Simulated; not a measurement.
**InPt: convergence with k mesh**

Input of the first run (k mesh 3 × 3 × 3); the others differ in this setting and in those tied to it:

The input input.yaml:

```yaml
crystal:
  lattice:
    - [1.5824430615, 0.9136239275, 4.3286344515]
    - [-1.5824430615, 0.9136239275, 4.3286344515]
    - [0.0, -1.8272478551, 4.3286344515]
  atoms:
    - { symbol: Pt, position: [-0.030139, 0.021381, 0.007629] }
    - { symbol: In, position: [0.477255, 0.519982, 0.506354] }
hamiltonian:
  xc: r2scan
  pseudopotentials: { kind: paw }
kpoints:
  mp_grid: { grid: [3, 3, 3] }
scf:
  occupations: { method: fermi_dirac, width: 0.1 }
output:
  forces: true
  stress: true
  eigenvalues: true
```

Potentials or basis: built-in PAW.

Run with:

```bash
$ dft run input.yaml --threads 2 --pin off --max-ram 5632MiB --backend cpu --events-out ev --progress --plain --runs-dir out
```

The cell isn't the ideal one: atoms moved at random, drawn with an rms of 0.05 Å.

The cell comes from a database or a generator and needn't be the stable form of this composition.

Hardware: 2 threads of Arm Neoverse V2, on a shared host.

Problem. The values tried are 3 × 3 × 3, 4 × 4 × 4, 5 × 5 × 5, 6 × 6 × 6, 7 × 7 × 7, 9 × 9 × 9, 11 × 11 × 11, 14 × 14 × 14, 16 × 16 × 16, loosest first. From which on does the largest force stay within 0.005 eV/Å of the tightest run that finished?

Solution. From 4 × 4 × 4 on.

| k mesh | energy less the tightest run, at zero smearing (meV/atom) | pressure (GPa) | largest force (eV/Å) | SCF cycles | CPU time (s) | peak memory (GiB) |
| --- | --- | --- | --- | --- | --- | --- |
| 3 × 3 × 3 | 86.73 | -5.49 | 0.137 | 7 | 3.8 | 0.38 |
| 4 × 4 × 4 | -20.26 | -4.55 | 0.155 | 7 | 5.6 | 0.41 |
| 5 × 5 × 5 | 8.16 | -4.27 | 0.150 | 8 | 9.6 | 0.45 |
| 6 × 6 × 6 | 23.57 | -4.02 | 0.148 | 7 | 13 | 0.48 |
| 7 × 7 × 7 | -1.31 | -4.20 | 0.151 | 7 | 18 | 0.53 |
| 9 × 9 × 9 | -2.09 | -4.22 | 0.151 | 7 | 37 | 0.68 |
| 11 × 11 × 11 | -0.95 | -4.17 | 0.150 | 7 | 66 | 0.92 |
| 14 × 14 × 14 | -0.22 | -4.20 | 0.151 | 7 | 130 | 1.5 |
| 16 × 16 × 16 | 0.00 | -4.20 | 0.151 | 7 | 200 | 2 |

Against the tightest run, the energy stays within 1 meV/atom from 11 × 11 × 11 on; the pressure stays within 0.1 GPa from 7 × 7 × 7 on. Meshes of other sizes hit other points, so gaps and Fermi surfaces needn't settle smoothly. The tightest run that finished is the yardstick and may itself not be fully converged.

Caveat, for the tightest run too: the PAW data sets come from PBE, with cores solved anew for the run's functional, which leaves a small shift of forces and pressure. Spin-orbit coupling is left out, which matters for the levels of Pt.
